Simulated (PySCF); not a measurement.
# Ba³⁶⁺, Ba³⁷⁺: ionisation energy in even-tempered 16s11p7d4f3g, part 2 of 2

Each state of barium is computed at each level; their differences give the ionisation energy. How far do the methods differ?

PySCF 2.14.0; even-tempered 16s11p7d4f3g, no relativity, point nucleus. The scripts are equivalent inputs of a driver's runs.

## Step 3: Ba³⁷⁺, method by method

UHF:

Input file input.py:

```python
from pyscf import gto, scf, dft, mp, cc
mol = gto.M(atom="Ba 0 0 0", charge=37, spin=1, symmetry="D2h",
            basis=gto.etbs([(0, 16, 6.2, 2.5), (1, 11, 8.1, 2.5), (2, 7, 8.1, 2.5), (3, 4, 28, 2.7), (4, 3, 43, 2.7)]))
mf = scf.UHF(mol)
mf.irrep_nelec = {'Ag': (3, 3), 'B1g': (1, 0), 'B1u': (2, 2), 'B2u': (2, 2), 'B3u': (2, 2)}
mf.kernel()
```

The log of the run:

```text
damping factor = 0
level_shift factor = 0
DIIS = <class 'pyscf.scf.diis.CDIIS'>
diis_start_cycle = 1
diis_space = 10
diis_damp = 0
SCF conv_tol = 1e-09
SCF conv_tol_grad = None
number electrons alpha = 10  beta = 9
cycle= 1 E= -6807.96992503778  delta_E= -0.00896  |g|= 0.0559  |ddm|= 0.0218
cycle= 2 E= -6807.97006843876  delta_E= -0.000143  |g|= 0.0108  |ddm|= 0.00416
cycle= 3 E= -6807.97007672911  delta_E= -8.29e-06  |g|= 0.00117  |ddm|= 0.0012
cycle= 4 E= -6807.97007683025  delta_E= -1.01e-07  |g|= 5.61e-05  |ddm|= 0.000146
cycle= 5 E= -6807.97007683045  delta_E= -2e-10  |g|= 2.25e-06  |ddm|= 6.29e-06
converged SCF energy = -6807.97007683045  <S^2> = 0.75037288  2S+1 = 2.0003728
```

It used 12 s of CPU time after the integrals (shared host).

Orbital energies by shell (radii are means over both spins):

```tsv
shell	electrons	mean orbital energy (eV)	spread (eV)	rms radius (bohr)
1s α	1	-37967.1	0	0.0314
1s β	1	-37966.9	0	0.0314
2s α	1	-7562.8	0	0.124
2s β	1	-7555.3	0	0.124
2p α	3	-7250.5	1.688	0.108
2p β	3	-7243.5	6.803	0.108
3s α	1	-2842.6	0	0.300
3s β	1	-2835.7	0	0.300
3p α	3	-2713.0	3.507	0.290
3p β	3	-2703.7	8.307	0.290
3d α	1	-2536.5	0	0.252
```

⟨S²⟩ = 0.750, ⟨L²⟩ = 6.00.

Spin-orbit constants on these orbitals (cm⁻¹; bare nucleus, screened nucleus, mean field): 3d 76790, 63080, 62870. To first order in LS coupling the lowest level has J = 3/2 and lies 11.7 eV below the centre of the term.

A non-relativistic calculation at this Z misses sizeable relativistic shifts. Spin-orbit coupling, absent here, splits the open shell strongly.

LDA:

input.py differs from the last one in:

```diff
@@ -3,3 +3,3 @@
             basis=gto.etbs([(0, 16, 6.2, 2.5), (1, 11, 8.1, 2.5), (2, 7, 8.1, 2.5), (3, 4, 28, 2.7), (4, 3, 43, 2.7)]))
-mf = scf.UHF(mol)
+mf = dft.UKS(mol, xc="LDA,VWN")
 mf.irrep_nelec = {'Ag': (3, 3), 'B1g': (1, 0), 'B1u': (2, 2), 'B2u': (2, 2), 'B3u': (2, 2)}
```

The log of the run:

```text
damping factor = 0
level_shift factor = 0
DIIS = <class 'pyscf.scf.diis.CDIIS'>
diis_start_cycle = 1
diis_space = 10
diis_damp = 0
SCF conv_tol = 1e-09
SCF conv_tol_grad = None
number electrons alpha = 10  beta = 9
XC functionals = LDA,VWN
    P. A. M. Dirac.,  Math. Proc. Cambridge Philos. Soc. 26, 376 (1930)
    F. Bloch.,  Z. Phys. 57, 545 (1929)
    S. H. Vosko, L. Wilk, and M. Nusair.,  Can. J. Phys. 58, 1200 (1980)
cycle= 1 E= -6802.48282817317  delta_E= -0.0233  |g|= 0.0676  |ddm|= 0.0604
cycle= 2 E= -6802.48287517077  delta_E= -4.7e-05  |g|= 0.00521  |ddm|= 0.00288
cycle= 3 E= -6802.48287559184  delta_E= -4.21e-07  |g|= 0.000123  |ddm|= 0.000258
cycle= 4 E= -6802.48287559211  delta_E= -2.66e-10  |g|= 4.21e-06  |ddm|= 6.79e-06
converged SCF energy = -6802.48287559211  <S^2> = 0.75008945  2S+1 = 2.0000895
```

CPU time 1.3 s on a shared host, the integrals not counted.

PBE:

Input file input.py:

```python
from pyscf import gto, scf, dft, mp, cc
mol = gto.M(atom="Ba 0 0 0", charge=37, spin=1, symmetry="D2h",
            basis=gto.etbs([(0, 16, 6.2, 2.5), (1, 11, 8.1, 2.5), (2, 7, 8.1, 2.5), (3, 4, 28, 2.7), (4, 3, 43, 2.7)]))
mf = dft.UKS(mol, xc="PBE")
mf.irrep_nelec = {'Ag': (3, 3), 'B1g': (1, 0), 'B1u': (2, 2), 'B2u': (2, 2), 'B3u': (2, 2)}
mf.kernel()
```

The log of the run:

```text
damping factor = 0
level_shift factor = 0
DIIS = <class 'pyscf.scf.diis.CDIIS'>
diis_start_cycle = 1
diis_space = 10
diis_damp = 0
SCF conv_tol = 1e-09
SCF conv_tol_grad = None
number electrons alpha = 10  beta = 9
XC functionals = PBE
    J. P. Perdew, K. Burke, and M. Ernzerhof.,  Phys. Rev. Lett. 77, 3865 (1996)
    J. P. Perdew, K. Burke, and M. Ernzerhof.,  Phys. Rev. Lett. 78, 1396 (1997)
    J. P. Perdew, K. Burke, and M. Ernzerhof.,  Phys. Rev. Lett. 77, 3865 (1996)
    J. P. Perdew, K. Burke, and M. Ernzerhof.,  Phys. Rev. Lett. 78, 1396 (1997)
cycle= 1 E= -6808.47313675506  delta_E= -0.0153  |g|= 0.0451  |ddm|= 0.0481
cycle= 2 E= -6808.47317196752  delta_E= -3.52e-05  |g|= 0.00363  |ddm|= 0.00257
cycle= 3 E= -6808.47317222487  delta_E= -2.57e-07  |g|= 8.98e-05  |ddm|= 0.000202
cycle= 4 E= -6808.47317222501  delta_E= -1.39e-10  |g|= 4.93e-06  |ddm|= 4.81e-06
converged SCF energy = -6808.47317222501  <S^2> = 0.75012797  2S+1 = 2.000128
```

It used 1.8 s of CPU time after the integrals (shared host).

PBE0:

Input file input.py:

```python
from pyscf import gto, scf, dft, mp, cc
mol = gto.M(atom="Ba 0 0 0", charge=37, spin=1, symmetry="D2h",
            basis=gto.etbs([(0, 16, 6.2, 2.5), (1, 11, 8.1, 2.5), (2, 7, 8.1, 2.5), (3, 4, 28, 2.7), (4, 3, 43, 2.7)]))
mf = dft.UKS(mol, xc="PBE0")
mf.irrep_nelec = {'Ag': (3, 3), 'B1g': (1, 0), 'B1u': (2, 2), 'B2u': (2, 2), 'B3u': (2, 2)}
mf.kernel()
```

The log of the run:

```text
damping factor = 0
level_shift factor = 0
DIIS = <class 'pyscf.scf.diis.CDIIS'>
diis_start_cycle = 1
diis_space = 10
diis_damp = 0
SCF conv_tol = 1e-09
SCF conv_tol_grad = None
number electrons alpha = 10  beta = 9
XC functionals = PBE0
    C. Adamo and V. Barone.,  J. Chem. Phys. 110, 6158 (1999)
    M. Ernzerhof and G. E. Scuseria.,  J. Chem. Phys. 110, 5029 (1999)
cycle= 1 E= -6808.5807214812  delta_E= -0.0113  |g|= 0.0373  |ddm|= 0.0382
cycle= 2 E= -6808.58074131703  delta_E= -1.98e-05  |g|= 0.00194  |ddm|= 0.00169
cycle= 3 E= -6808.58074148008  delta_E= -1.63e-07  |g|= 0.000205  |ddm|= 0.000168
cycle= 4 E= -6808.58074148226  delta_E= -2.18e-09  |g|= 7.53e-06  |ddm|= 2.16e-05
cycle= 5 E= -6808.58074148226  delta_E= -6.37e-12  |g|= 4.09e-07  |ddm|= 4.91e-07
converged SCF energy = -6808.58074148226  <S^2> = 0.75017537  2S+1 = 2.0001754
```

CPU time 3.7 s on a shared host, the integrals not counted.

r2SCAN:

Input file input.py:

```python
from pyscf import gto, scf, dft, mp, cc
mol = gto.M(atom="Ba 0 0 0", charge=37, spin=1, symmetry="D2h",
            basis=gto.etbs([(0, 16, 6.2, 2.5), (1, 11, 8.1, 2.5), (2, 7, 8.1, 2.5), (3, 4, 28, 2.7), (4, 3, 43, 2.7)]))
mf = dft.UKS(mol, xc="R2SCAN")
mf.irrep_nelec = {'Ag': (3, 3), 'B1g': (1, 0), 'B1u': (2, 2), 'B2u': (2, 2), 'B3u': (2, 2)}
mf.kernel()
```

The log of the run:

```text
damping factor = 0
level_shift factor = 0
DIIS = <class 'pyscf.scf.diis.CDIIS'>
diis_start_cycle = 1
diis_space = 10
diis_damp = 0
SCF conv_tol = 1e-09
SCF conv_tol_grad = None
number electrons alpha = 10  beta = 9
XC functionals = R2SCAN
    J. W. Furness, A. D. Kaplan, J. Ning, J. P. Perdew, and J. Sun.,  J. Phys. Chem. Lett. 11, 8208-8215 (2020)
    J. W. Furness, A. D. Kaplan, J. Ning, J. P. Perdew, and J. Sun.,  J. Phys. Chem. Lett. 11, 9248-9248 (2020)
    J. W. Furness, A. D. Kaplan, J. Ning, J. P. Perdew, and J. Sun.,  J. Phys. Chem. Lett. 11, 8208-8215 (2020)
    J. W. Furness, A. D. Kaplan, J. Ning, J. P. Perdew, and J. Sun.,  J. Phys. Chem. Lett. 11, 9248-9248 (2020)
cycle= 1 E= -6808.93405066482  delta_E= -0.0116  |g|= 0.0385  |ddm|= 0.039
cycle= 2 E= -6808.93407165018  delta_E= -2.1e-05  |g|= 0.00233  |ddm|= 0.00179
cycle= 3 E= -6808.93407174769  delta_E= -9.75e-08  |g|= 0.000134  |ddm|= 0.000122
cycle= 4 E= -6808.9340717481  delta_E= -4.11e-10  |g|= 3.78e-06  |ddm|= 8.57e-06
converged SCF energy = -6808.9340717481  <S^2> = 0.75019542  2S+1 = 2.0001954
```

It used 3.9 s of CPU time after the integrals (shared host).

BP86:

Input file input.py:

```python
from pyscf import gto, scf, dft, mp, cc
mol = gto.M(atom="Ba 0 0 0", charge=37, spin=1, symmetry="D2h",
            basis=gto.etbs([(0, 16, 6.2, 2.5), (1, 11, 8.1, 2.5), (2, 7, 8.1, 2.5), (3, 4, 28, 2.7), (4, 3, 43, 2.7)]))
mf = dft.UKS(mol, xc="B88,P86")
mf.irrep_nelec = {'Ag': (3, 3), 'B1g': (1, 0), 'B1u': (2, 2), 'B2u': (2, 2), 'B3u': (2, 2)}
mf.kernel()
```

The log of the run:

```text
damping factor = 0
level_shift factor = 0
DIIS = <class 'pyscf.scf.diis.CDIIS'>
diis_start_cycle = 1
diis_space = 10
diis_damp = 0
SCF conv_tol = 1e-09
SCF conv_tol_grad = None
number electrons alpha = 10  beta = 9
XC functionals = B88,P86
    A. D. Becke.,  Phys. Rev. A 38, 3098 (1988)
    J. P. Perdew.,  Phys. Rev. B 33, 8822 (1986)
cycle= 1 E= -6809.54759815717  delta_E= -0.0155  |g|= 0.0451  |ddm|= 0.0465
cycle= 2 E= -6809.54763415136  delta_E= -3.6e-05  |g|= 0.00395  |ddm|= 0.00266
cycle= 3 E= -6809.5476344228  delta_E= -2.71e-07  |g|= 0.000113  |ddm|= 0.000208
cycle= 4 E= -6809.54763442294  delta_E= -1.4e-10  |g|= 7.21e-06  |ddm|= 4.64e-06
converged SCF energy = -6809.54763442294  <S^2> = 0.75012562  2S+1 = 2.0001256
```

It used 1.7 s of CPU time after the integrals (shared host).

TPSSh:

Input file input.py:

```python
from pyscf import gto, scf, dft, mp, cc
mol = gto.M(atom="Ba 0 0 0", charge=37, spin=1, symmetry="D2h",
            basis=gto.etbs([(0, 16, 6.2, 2.5), (1, 11, 8.1, 2.5), (2, 7, 8.1, 2.5), (3, 4, 28, 2.7), (4, 3, 43, 2.7)]))
mf = dft.UKS(mol, xc="TPSSH")
mf.irrep_nelec = {'Ag': (3, 3), 'B1g': (1, 0), 'B1u': (2, 2), 'B2u': (2, 2), 'B3u': (2, 2)}
mf.kernel()
```

The log of the run:

```text
damping factor = 0
level_shift factor = 0
DIIS = <class 'pyscf.scf.diis.CDIIS'>
diis_start_cycle = 1
diis_space = 10
diis_damp = 0
SCF conv_tol = 1e-09
SCF conv_tol_grad = None
number electrons alpha = 10  beta = 9
XC functionals = TPSSH
    V. N. Staroverov, G. E. Scuseria, J. Tao, and J. P. Perdew.,  J. Chem. Phys. 119, 12129 (2003)
cycle= 1 E= -6809.05446018773  delta_E= -0.0106  |g|= 0.0403  |ddm|= 0.04
cycle= 2 E= -6809.05448196128  delta_E= -2.18e-05  |g|= 0.00237  |ddm|= 0.00176
cycle= 3 E= -6809.05448206178  delta_E= -1e-07  |g|= 0.00013  |ddm|= 0.000119
cycle= 4 E= -6809.0544820624  delta_E= -6.13e-10  |g|= 2.85e-06  |ddm|= 1.12e-05
converged SCF energy = -6809.0544820624  <S^2> = 0.7501715  2S+1 = 2.0001715
```

It used 5.4 s of CPU time after the integrals (shared host).

MP2 (outer shells):

Input file input.py:

```python
from pyscf import gto, scf, dft, mp, cc
mol = gto.M(atom="Ba 0 0 0", charge=37, spin=1, symmetry="D2h",
            basis=gto.etbs([(0, 16, 6.2, 2.5), (1, 11, 8.1, 2.5), (2, 7, 8.1, 2.5), (3, 4, 28, 2.7), (4, 3, 43, 2.7)]))
mf = scf.UHF(mol)
mf.irrep_nelec = {'Ag': (3, 3), 'B1g': (1, 0), 'B1u': (2, 2), 'B2u': (2, 2), 'B3u': (2, 2)}
mf.kernel()
mp.UMP2(mf, frozen=5).kernel()
```

The driver printed no log here.

CPU time 1.7 s on a shared host, the integrals not counted.

With 9 electrons correlated, the MP2 correlation energy is -0.48605 hartree (-0.12566 same spin, -0.36039 opposite spin); the SCS form gives -0.47435. Largest pairs of shells: 3p-3p -0.3466, 3p-3d -0.0571, 3s-3p -0.0559, 3s-3s -0.0151, 3s-3d -0.0113.

Radial density 4πr²ρ of Ba³⁷⁺ at UHF:

```tsv
r (bohr)	density	spin density
0.000533	0.419	0.000
0.000897	1.14	0.000
0.00151	3.01	0.000
0.00254	7.58	0.000
0.00427	17.7	0.000
0.00718	36.1	0.000
0.0121	59.6	0.000
0.0203	71.0	0.001
0.0342	63.4	0.022
0.0575	77.5	0.238
0.0967	80.0	1.497
0.163	37.0	4.254
0.273	40.7	3.357
0.460	5.32	0.315
0.774	0.0313	0.002
```

## Step 4: Orbital energies side by side

Highest occupied Hartree-Fock shell of each state: Ba³⁶⁺ 3d α at -2445.1 eV; Ba³⁷⁺ 3d α at -2536.5 eV.

## Step 5: The energy differences

Ionisation energy: Ba³⁶⁺ [Ar] 3d2 (3F) → Ba³⁷⁺ [Ar] 3d1 (2D).

```tsv
method	value (eV)	less the reference (eV)	CPU time, both states (s)
UHF	2442.9	-9.1	25
LDA	2442.1	-9.9	2.7
PBE	2442.7	-9.3	3.5
PBE0	2443.2	-8.8	6.8
r2SCAN	2444.6	-7.4	7.9
BP86	2443.1	-8.9	3.5
TPSSh	2442.8	-9.2	11
MP2 (outer shells)	2442.4	-9.6	29
SCS-MP2 (outer shells)	2442.3	-9.7	29
```

Reference: 2452 ± 5 eV (theoretical estimate listed by NIST; NIST Atomic Spectra Database, ionization energies). Spin-orbit coupling is strong in these open shells (close to jj coupling). The scalar numbers leave it out, so it can dominate the gap to the real levels. The calculation is non-relativistic, so it cannot be held against the reference.

Times are CPU seconds on a shared host without the integrals; correlated rows include their Hartree-Fock run, whose time holds the symmetry-adapted start and any spin-orbit constants, while functionals begin from orbitals already made.

## Step 6: What came out

What follows sums up all 2 parts.

```
                quantity                                                         value
ionisation energy, Ba³⁶⁺  UHF 2442.9, MP2 (outer shells) 2442.4 eV; reference 2452 ± 5
```

What this shows: The methods span 2.565 eV, from LDA (2442.1) to r2SCAN (2444.6). The reference is uncertain or not like for like (spin-orbit coupling or other relativistic terms), so no ranking of close methods is drawn. All values hold for this basis alone; no basis-set limit was taken.
